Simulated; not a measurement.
A run of the program is set up as follows.

File input.yaml:

```yaml
crystal:
  lattice:
    - [2.8536, 0.0, 0.0]
    - [0.0, 2.8536, 0.0]
    - [0.0, 0.0, 2.8536]
  atoms:
    - { symbol: Co, position: [0.5, 0.5, 0.5] }
    - { symbol: Mn, position: [0.0, 0.0, 0.0] }
hamiltonian:
  xc: pbesol
  pseudopotentials: { kind: paw }
kpoints:
  mp_grid: { grid: [9, 9, 9] }
scf:
  occupations: { method: fermi_dirac, width: 0.05 }
output:
  forces: true
  stress: true
  eigenvalues: true
  write_density: true
  write_potential: true
  elf: true
  volumetric_format: npy
```

Potentials or basis: built-in PAW.

Command:

```bash
$ dft run input.yaml --threads 2 --pin off --max-ram 5632MiB --backend cpu --events-out ev --progress --plain --runs-dir out
```

What does it give for the pressure?

-26.0 GPa.

Predict the band gap on the k mesh.

none (metal or under the smearing width).

Caveat: the run has no spin polarisation; the PAW data sets come from PBE, with cores solved anew for the run's functional, which leaves a small shift of forces and pressure. Spin polarisation is off, so any magnetic state and its effect on volume and gap are missing.

Cost: the PBEsol single point behind this (2 atoms in its input) took 1 s of wall time on 2 threads of AMD EPYC 7R43 (Zen 3), with a peak memory of 0.35 GiB. The host was shared, and the program was a development build.
